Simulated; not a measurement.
# AlGa2H (singlet): PBE, PBE0, B3LYP, CAM-B3LYP, B2PLYP, RKS PBE0, RPA-PBE over vertical spin and charge gaps and displaced geometries, cc-pVDZ, part 2 of 3

Gaussian basis; cc-pVDZ, all electrons in the functionals, frozen cores in the correlation of double hybrids and RPA. The steps go on from the part before.

## (10) B3LYP, charge 0, singlet

File in.yaml:

```yaml
crystal:
  periodic: [false, false, false]
  atoms:
    - {symbol: Al, position_ang: [0.000000, 0.600508, 3.133510]}
    - {symbol: Ga, position_ang: [0.000000, -0.494389, 0.729194]}
    - {symbol: Ga, position_ang: [0.000000, 0.244191, -1.960839]}
    - {symbol: H, position_ang: [0.000000, 1.232139, 1.316644]}
basis:
  gaussian: {orbitals: cc-pVDZ}
magnetization: {spin_polarized: true, initial_magnetization: 0}
hamiltonian: {xc: {name: B3LYP}}
```

Launch:

```console
dft run in.yaml --threads 1 --pin off --events-out ev --progress --plain --max-ram 2393MiB
```

Log, cut to the lines that bear on the results:

```text
Functional definition: B3LYP
  name "B3LYP"
  cite "Stephens, Devlin, Chabalowski & Frisch, J. Phys. Chem. 98, 11623 (1994) doi:10.1021/j100096a001"
  cite "Becke, Phys. Rev. A 38, 3098 (1988) doi:10.1103/PhysRevA.38.3098"
  cite "Lee, Yang & Parr, Phys. Rev. B 37, 785 (1988) doi:10.1103/PhysRevB.37.785"
  cite "Vosko, Wilk & Nusair, Can. J. Phys. 58, 1200 (1980) doi:10.1139/p80-159"
[...]
872 factors; integrals over basis functions are off by at most 1.1e-3 eV
[...]
mean field -111369.22516553 eV, -4092.7435360613 hartree, gradient 2.4e-6 eV, S^2 0.853408; 20 other end points of the search recorded, 0 dependent functions left out
reference -111369.22538268 eV, -4092.7435440411 hartree; 38, 38 occupied and 39, 39 virtual orbitals, 872 factors
Total energy: -111369.22538268 eV, -4092.7435440411 hartree
```

Run time: 85 s. Hardware: 1 thread of Arm Neoverse V1, shared host; peak memory 0.34 GiB.

From the report: ⟨S²⟩ of the determinant 0.853 (pure singlet: 0.00). The determinant of B3LYP (⟨S²⟩ 0.85) is far from a pure spin state, so its energy mixes those of several spin states; that is harmless only where they are near-degenerate.

## (11) B3LYP, charge 0, triplet

in.yaml, as its differences from that of step 10:

```diff
@@ -9,3 +9,3 @@
   gaussian: {orbitals: cc-pVDZ}
-magnetization: {spin_polarized: true, initial_magnetization: 0}
+magnetization: {spin_polarized: true, initial_magnetization: 2}
 hamiltonian: {xc: {name: B3LYP}}
```

Launched as before.

Log, cut to the lines that bear on the results:

```text
Functional definition: B3LYP
  name "B3LYP"
  cite "Stephens, Devlin, Chabalowski & Frisch, J. Phys. Chem. 98, 11623 (1994) doi:10.1021/j100096a001"
  cite "Becke, Phys. Rev. A 38, 3098 (1988) doi:10.1103/PhysRevA.38.3098"
  cite "Lee, Yang & Parr, Phys. Rev. B 37, 785 (1988) doi:10.1103/PhysRevB.37.785"
  cite "Vosko, Wilk & Nusair, Can. J. Phys. 58, 1200 (1980) doi:10.1139/p80-159"
[...]
872 factors; integrals over basis functions are off by at most 1.1e-3 eV
[...]
mean field -111369.23858135 eV, -4092.7440290836 hartree, gradient 4.5e-5 eV, S^2 2.008851; 7 other end points of the search recorded, 0 dependent functions left out
reference -111369.23880091 eV, -4092.7440371519 hartree; 39, 37 occupied and 38, 40 virtual orbitals, 872 factors
Total energy: -111369.23880091 eV, -4092.7440371519 hartree
```

It took 16 s on 1 thread of Arm Neoverse V1, shared host.

From the report: ⟨S²⟩ of the determinant 2.009 (pure triplet: 2.00).

From charge 0, singlet: -0.3 kcal/mol.

## (12) B3LYP, displaced geometry v1

File in.yaml:

```yaml
crystal:
  periodic: [false, false, false]
  atoms:
    - {symbol: Al, position_ang: [-0.018944, 0.589373, 3.160688]}
    - {symbol: Ga, position_ang: [-0.019777, -0.521667, 0.745219]}
    - {symbol: Ga, position_ang: [0.028187, 0.276223, -1.987428]}
    - {symbol: H, position_ang: [-0.074590, 1.201357, 1.319858]}
basis:
  gaussian: {orbitals: cc-pVDZ}
magnetization: {spin_polarized: true, initial_magnetization: 0}
hamiltonian: {xc: {name: B3LYP}}
```

The command is unchanged.

Log, cut to the lines that bear on the results:

```text
Functional definition: B3LYP
  name "B3LYP"
  cite "Stephens, Devlin, Chabalowski & Frisch, J. Phys. Chem. 98, 11623 (1994) doi:10.1021/j100096a001"
  cite "Becke, Phys. Rev. A 38, 3098 (1988) doi:10.1103/PhysRevA.38.3098"
  cite "Lee, Yang & Parr, Phys. Rev. B 37, 785 (1988) doi:10.1103/PhysRevB.37.785"
  cite "Vosko, Wilk & Nusair, Can. J. Phys. 58, 1200 (1980) doi:10.1139/p80-159"
[...]
872 factors; integrals over basis functions are off by at most 1.1e-3 eV
[...]
mean field -111369.20697203 eV, -4092.7428674625 hartree, gradient 9.6e-6 eV, S^2 0.812374; 12 other end points of the search recorded, 0 dependent functions left out
reference -111369.20718986 eV, -4092.7428754674 hartree; 38, 38 occupied and 39, 39 virtual orbitals, 872 factors
Total energy: -111369.20718986 eV, -4092.7428754674 hartree
```

It took 28 s on 1 thread of Arm Neoverse V1, shared host; peak memory 0.31 GiB.

From the report: ⟨S²⟩ of the determinant 0.812 (pure singlet: 0.00). The determinant of B3LYP (⟨S²⟩ 0.81) is far from a pure spin state, so its energy mixes those of several spin states; that is harmless only where they are near-degenerate.

From charge 0, singlet: +0.4 kcal/mol.

## (13) B3LYP, displaced geometry v2

File in.yaml:

```yaml
crystal:
  periodic: [false, false, false]
  atoms:
    - {symbol: Al, position_ang: [0.105438, 0.607513, 3.127130]}
    - {symbol: Ga, position_ang: [-0.059436, -0.479010, 0.734408]}
    - {symbol: Ga, position_ang: [0.017184, 0.227146, -1.963805]}
    - {symbol: H, position_ang: [0.100293, 1.159825, 1.331892]}
basis:
  gaussian: {orbitals: cc-pVDZ}
magnetization: {spin_polarized: true, initial_magnetization: 0}
hamiltonian: {xc: {name: B3LYP}}
```

The command is unchanged.

Log, cut to the lines that bear on the results:

```text
Functional definition: B3LYP
  name "B3LYP"
  cite "Stephens, Devlin, Chabalowski & Frisch, J. Phys. Chem. 98, 11623 (1994) doi:10.1021/j100096a001"
  cite "Becke, Phys. Rev. A 38, 3098 (1988) doi:10.1103/PhysRevA.38.3098"
  cite "Lee, Yang & Parr, Phys. Rev. B 37, 785 (1988) doi:10.1103/PhysRevB.37.785"
  cite "Vosko, Wilk & Nusair, Can. J. Phys. 58, 1200 (1980) doi:10.1139/p80-159"
[...]
872 factors; integrals over basis functions are off by at most 1.1e-3 eV
[...]
mean field -111369.20159158 eV, -4092.7426697344 hartree, gradient 8.7e-6 eV, S^2 0.860686; 12 other end points of the search recorded, 0 dependent functions left out
reference -111369.20180833 eV, -4092.7426776997 hartree; 38, 38 occupied and 39, 39 virtual orbitals, 872 factors
Total energy: -111369.20180833 eV, -4092.7426776997 hartree
```

Run time: 29 s. Hardware: 1 thread of Arm Neoverse V1, shared host; peak memory 0.31 GiB.

From the report: ⟨S²⟩ of the determinant 0.861 (pure singlet: 0.00). The determinant of B3LYP (⟨S²⟩ 0.86) is far from a pure spin state, so its energy mixes those of several spin states; that is harmless only where they are near-degenerate.

From charge 0, singlet: +0.5 kcal/mol.

## (14) CAM-B3LYP, charge 0, singlet

File in.yaml:

```yaml
crystal:
  periodic: [false, false, false]
  atoms:
    - {symbol: Al, position_ang: [0.000000, 0.600508, 3.133510]}
    - {symbol: Ga, position_ang: [0.000000, -0.494389, 0.729194]}
    - {symbol: Ga, position_ang: [0.000000, 0.244191, -1.960839]}
    - {symbol: H, position_ang: [0.000000, 1.232139, 1.316644]}
basis:
  gaussian: {orbitals: cc-pVDZ}
magnetization: {spin_polarized: true, initial_magnetization: 0}
hamiltonian: {xc: {name: CAM-B3LYP}}
```

Same command.

Log, cut to the lines that bear on the results:

```text
Functional definition: CAM-B3LYP
  name "CAM-B3LYP"
  cite "Yanai, Tew & Handy, Chem. Phys. Lett. 393, 51 (2004) doi:10.1016/j.cplett.2004.06.011"
  cite "Iikura, Tsuneda, Yanai & Hirao, J. Chem. Phys. 115, 3540 (2001) doi:10.1063/1.1383587"
  cite "Becke, Phys. Rev. A 38, 3098 (1988) doi:10.1103/PhysRevA.38.3098"
  cite "Lee, Yang & Parr, Phys. Rev. B 37, 785 (1988) doi:10.1103/PhysRevB.37.785"
[...]
872 factors; integrals over basis functions are off by at most 1.1e-3 eV
264 factors; integrals over basis functions are off by at most 1.9e-5 eV
[...]
mean field -111371.92423200 eV, -4092.8427249245 hartree, gradient 4.2e-6 eV, S^2 0.766195; 10 other end points of the search recorded, 0 dependent functions left out
reference -111371.92433736 eV, -4092.8427287962 hartree; 38, 38 occupied and 39, 39 virtual orbitals, 872 factors
Total energy: -111371.92433736 eV, -4092.8427287962 hartree
```

Run time: 45 s. Hardware: 1 thread of Arm Neoverse V1, shared host; peak memory 0.37 GiB.

From the report: ⟨S²⟩ of the determinant 0.766 (pure singlet: 0.00). The determinant of CAM-B3LYP (⟨S²⟩ 0.77) is far from a pure spin state, so its energy mixes those of several spin states; that is harmless only where they are near-degenerate.

## (15) CAM-B3LYP, displaced geometry v1

File in.yaml:

```yaml
crystal:
  periodic: [false, false, false]
  atoms:
    - {symbol: Al, position_ang: [-0.018944, 0.589373, 3.160688]}
    - {symbol: Ga, position_ang: [-0.019777, -0.521667, 0.745219]}
    - {symbol: Ga, position_ang: [0.028187, 0.276223, -1.987428]}
    - {symbol: H, position_ang: [-0.074590, 1.201357, 1.319858]}
basis:
  gaussian: {orbitals: cc-pVDZ}
magnetization: {spin_polarized: true, initial_magnetization: 0}
hamiltonian: {xc: {name: CAM-B3LYP}}
```

Launched as before.

Log, cut to the lines that bear on the results:

```text
Functional definition: CAM-B3LYP
  name "CAM-B3LYP"
  cite "Yanai, Tew & Handy, Chem. Phys. Lett. 393, 51 (2004) doi:10.1016/j.cplett.2004.06.011"
  cite "Iikura, Tsuneda, Yanai & Hirao, J. Chem. Phys. 115, 3540 (2001) doi:10.1063/1.1383587"
  cite "Becke, Phys. Rev. A 38, 3098 (1988) doi:10.1103/PhysRevA.38.3098"
  cite "Lee, Yang & Parr, Phys. Rev. B 37, 785 (1988) doi:10.1103/PhysRevB.37.785"
[...]
872 factors; integrals over basis functions are off by at most 1.1e-3 eV
263 factors; integrals over basis functions are off by at most 2.8e-5 eV
[...]
mean field -111371.89466007 eV, -4092.8416381760 hartree, gradient 9.0e-6 eV, S^2 0.717197; 10 other end points of the search recorded, 0 dependent functions left out
reference -111371.89476591 eV, -4092.8416420657 hartree; 38, 38 occupied and 39, 39 virtual orbitals, 872 factors
Total energy: -111371.89476591 eV, -4092.8416420657 hartree
```

Run time: 37 s. Hardware: 1 thread of Arm Neoverse V1, shared host; peak memory 0.37 GiB.

From the report: ⟨S²⟩ of the determinant 0.717 (pure singlet: 0.00). The determinant of CAM-B3LYP (⟨S²⟩ 0.72) is far from a pure spin state, so its energy mixes those of several spin states; that is harmless only where they are near-degenerate.

From charge 0, singlet: +0.7 kcal/mol.

## (16) B2PLYP, charge 0, singlet

File in.yaml:

```yaml
crystal:
  periodic: [false, false, false]
  atoms:
    - {symbol: Al, position_ang: [0.000000, 0.600508, 3.133510]}
    - {symbol: Ga, position_ang: [0.000000, -0.494389, 0.729194]}
    - {symbol: Ga, position_ang: [0.000000, 0.244191, -1.960839]}
    - {symbol: H, position_ang: [0.000000, 1.232139, 1.316644]}
basis:
  gaussian: {orbitals: cc-pVDZ}
magnetization: {spin_polarized: true, initial_magnetization: 0}
hamiltonian: {xc: {name: B2PLYP}}
correlation: {electrons: outside_noble_gas}
```

Same command.

Log, cut to the lines that bear on the results:

```text
Functional definition: B2PLYP
  name "B2PLYP"
  cite "Grimme, J. Chem. Phys. 124, 034108 (2006) doi:10.1063/1.2148954"
  cite "Becke, Phys. Rev. A 38, 3098 (1988) doi:10.1103/PhysRevA.38.3098"
  cite "Lee, Yang & Parr, Phys. Rev. B 37, 785 (1988) doi:10.1103/PhysRevB.37.785"
[...]
872 factors; integrals over basis functions are off by at most 1.1e-3 eV
[...]
mean field -111338.31651149 eV, -4091.6076639757 hartree, gradient 1.7e-6 eV, S^2 0.864628; 12 other end points of the search recorded, 0 dependent functions left out
33 core orbitals not correlated: weight in the atoms' cores, before any rotation towards them, 0.999 or more for the frozen orbitals, at most 0.001 for the correlated occupied ones
reference -111338.31664884 eV, -4091.6076690234 hartree; 5, 5 occupied and 39, 39 virtual orbitals, 872 factors
second order -5.12376498 eV of doubles, -0.00000000 eV of singles
Total energy: -111339.70006539 eV, -4091.6585086438 hartree
```

Run time: 42 s. Hardware: 1 thread of Arm Neoverse V1, shared host; peak memory 0.31 GiB.

From the report: ⟨S²⟩ of the determinant 0.865 (pure singlet: 0.00). The determinant of B2PLYP (⟨S²⟩ 0.86) is far from a pure spin state, so its energy mixes those of several spin states; that is harmless only where they are near-degenerate.

## (17) B2PLYP, charge 0, triplet

in.yaml, as its differences from that of step 16:

```diff
@@ -9,3 +9,3 @@
   gaussian: {orbitals: cc-pVDZ}
-magnetization: {spin_polarized: true, initial_magnetization: 0}
+magnetization: {spin_polarized: true, initial_magnetization: 2}
 hamiltonian: {xc: {name: B2PLYP}}
```

The command is unchanged.

Log, cut to the lines that bear on the results:

```text
Functional definition: B2PLYP
  name "B2PLYP"
  cite "Grimme, J. Chem. Phys. 124, 034108 (2006) doi:10.1063/1.2148954"
  cite "Becke, Phys. Rev. A 38, 3098 (1988) doi:10.1103/PhysRevA.38.3098"
  cite "Lee, Yang & Parr, Phys. Rev. B 37, 785 (1988) doi:10.1103/PhysRevB.37.785"
[...]
872 factors; integrals over basis functions are off by at most 1.1e-3 eV
[...]
mean field -111338.28500691 eV, -4091.6065062037 hartree, gradient 8.2e-6 eV, S^2 2.030085; 4 other end points of the search recorded, 0 dependent functions left out
33 core orbitals not correlated: weight in the atoms' cores, before any rotation towards them, 0.998 or more for the frozen orbitals, at most 0.001 for the correlated occupied ones
reference -111338.28514526 eV, -4091.6065112881 hartree; 6, 4 occupied and 38, 40 virtual orbitals, 872 factors
second order -5.34106456 eV of doubles, -0.00000000 eV of singles
Total energy: -111339.72723269 eV, -4091.6595070237 hartree
```

Wall time 12 s (1 thread of Arm Neoverse V1, shared host).

From the report: ⟨S²⟩ of the determinant 2.030 (pure triplet: 2.00).

From charge 0, singlet: -0.6 kcal/mol.

## (18) B2PLYP, displaced geometry v1

File in.yaml:

```yaml
crystal:
  periodic: [false, false, false]
  atoms:
    - {symbol: Al, position_ang: [-0.018944, 0.589373, 3.160688]}
    - {symbol: Ga, position_ang: [-0.019777, -0.521667, 0.745219]}
    - {symbol: Ga, position_ang: [0.028187, 0.276223, -1.987428]}
    - {symbol: H, position_ang: [-0.074590, 1.201357, 1.319858]}
basis:
  gaussian: {orbitals: cc-pVDZ}
magnetization: {spin_polarized: true, initial_magnetization: 0}
hamiltonian: {xc: {name: B2PLYP}}
correlation: {electrons: outside_noble_gas}
```

The command is unchanged.

Log, cut to the lines that bear on the results:

```text
Functional definition: B2PLYP
  name "B2PLYP"
  cite "Grimme, J. Chem. Phys. 124, 034108 (2006) doi:10.1063/1.2148954"
  cite "Becke, Phys. Rev. A 38, 3098 (1988) doi:10.1103/PhysRevA.38.3098"
  cite "Lee, Yang & Parr, Phys. Rev. B 37, 785 (1988) doi:10.1103/PhysRevB.37.785"
[...]
872 factors; integrals over basis functions are off by at most 1.1e-3 eV
[...]
mean field -111338.29314686 eV, -4091.6068053415 hartree, gradient 1.1e-6 eV, S^2 0.826334; 10 other end points of the search recorded, 0 dependent functions left out
33 core orbitals not correlated: weight in the atoms' cores, before any rotation towards them, 0.999 or more for the frozen orbitals, at most 0.001 for the correlated occupied ones
reference -111338.29328470 eV, -4091.6068104069 hartree; 5, 5 occupied and 39, 39 virtual orbitals, 872 factors
second order -5.14245921 eV of doubles, -0.00000000 eV of singles
Total energy: -111339.68174868 eV, -4091.6578355172 hartree
```

It took 34 s on 1 thread of Arm Neoverse V1, shared host; peak memory 0.31 GiB.

From the report: ⟨S²⟩ of the determinant 0.826 (pure singlet: 0.00). The determinant of B2PLYP (⟨S²⟩ 0.83) is far from a pure spin state, so its energy mixes those of several spin states; that is harmless only where they are near-degenerate.

From charge 0, singlet: +0.4 kcal/mol.

## (19) B2PLYP, displaced geometry v2

File in.yaml:

```yaml
crystal:
  periodic: [false, false, false]
  atoms:
    - {symbol: Al, position_ang: [0.105438, 0.607513, 3.127130]}
    - {symbol: Ga, position_ang: [-0.059436, -0.479010, 0.734408]}
    - {symbol: Ga, position_ang: [0.017184, 0.227146, -1.963805]}
    - {symbol: H, position_ang: [0.100293, 1.159825, 1.331892]}
basis:
  gaussian: {orbitals: cc-pVDZ}
magnetization: {spin_polarized: true, initial_magnetization: 0}
hamiltonian: {xc: {name: B2PLYP}}
correlation: {electrons: outside_noble_gas}
```

Launched as before.

Log, cut to the lines that bear on the results:

```text
Functional definition: B2PLYP
  name "B2PLYP"
  cite "Grimme, J. Chem. Phys. 124, 034108 (2006) doi:10.1063/1.2148954"
  cite "Becke, Phys. Rev. A 38, 3098 (1988) doi:10.1103/PhysRevA.38.3098"
  cite "Lee, Yang & Parr, Phys. Rev. B 37, 785 (1988) doi:10.1103/PhysRevB.37.785"
[...]
872 factors; integrals over basis functions are off by at most 1.1e-3 eV
[...]
mean field -111338.29585659 eV, -4091.6069049221 hartree, gradient 2.8e-6 eV, S^2 0.871704; 10 other end points of the search recorded, 0 dependent functions left out
33 core orbitals not correlated: weight in the atoms' cores, before any rotation towards them, 0.998 or more for the frozen orbitals, at most 0.001 for the correlated occupied ones
reference -111338.29599365 eV, -4091.6069099592 hartree; 5, 5 occupied and 39, 39 virtual orbitals, 872 factors
second order -5.12461534 eV of doubles, -0.00000000 eV of singles
Total energy: -111339.67963979 eV, -4091.6577580170 hartree
```

Run time: 34 s. Hardware: 1 thread of Arm Neoverse V1, shared host; peak memory 0.31 GiB.

From the report: ⟨S²⟩ of the determinant 0.872 (pure singlet: 0.00). The determinant of B2PLYP (⟨S²⟩ 0.87) is far from a pure spin state, so its energy mixes those of several spin states; that is harmless only where they are near-degenerate.

From charge 0, singlet: +0.5 kcal/mol.

[end of part 2 of 3]
